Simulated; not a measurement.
HfTeSe: the effect of target pressure

Crystal: HfTeSe.

```
Hf Te Se
1.0
     3.88401    0.00000    0.00000
    -1.94201    3.36365    0.00000
     0.00000    0.00000    6.76958
Hf Te Se
1 1 1
Direct
  0.00000 0.00000 0.98177
  0.66667 0.33333 0.25072
  0.33333 0.66667 0.76752
```

The cell comes from a database or a generator and needn't be the stable form of this composition.

Alike in all runs:

* Program: an electronic-structure code
* Task: relaxation of cell and atoms
* Functional: PBEsol
* Potentials or basis: built-in PAW
* Cutoff: 420 eV (not typed: the program's choice for these potentials)
* k mesh: 8 × 8 × 4
* Occupations: fermi-dirac, width 0.05 eV
* Spin: no spin polarisation

Each run relaxes the cell or the atoms first.

```tsv
target pressure	relaxed volume (Å³/atom)
0 GPa	26.83
2 GPa	25.13
5 GPa	?
10 GPa	21.96
20 GPa	19.97
30 GPa	18.51
```

Q: What does the run with target pressure 5 GPa give?

A: Relaxed volume 23.56 Å³/atom.

Worked out: A parabola through the other rows of the relaxed volume, of slope -0.423 Å³/atom per GPa there, gives 24.13 Å³/atom, against the run's 23.56.

Caveats: the plane-wave basis is chosen anew once the cell has moved, so the energies of steps on either side of that aren't comparable; this functional lacks dispersion, which binds the layers, so the pressure and a relaxed spacing across them are unreliable; the PAW data sets come from PBE, with cores solved anew for the run's functional, which leaves a small shift of forces and pressure; the volume moved by over 15 % (some runs).

Time and hardware: 6 timed runs behind this (PBEsol cell relaxation; inputs of 3 atoms) needed 77 s to 2 min of wall time each (median 94 s), on 2 threads of Intel Xeon at 2.5 GHz (Skylake/Cascade Lake). Launch command: `dft run input.yaml --threads 2 --pin off --max-ram 5632MiB --backend cpu --events-out ev --progress --plain --runs-dir out`. The hosts were shared, so the times are rough. The program was a development build.
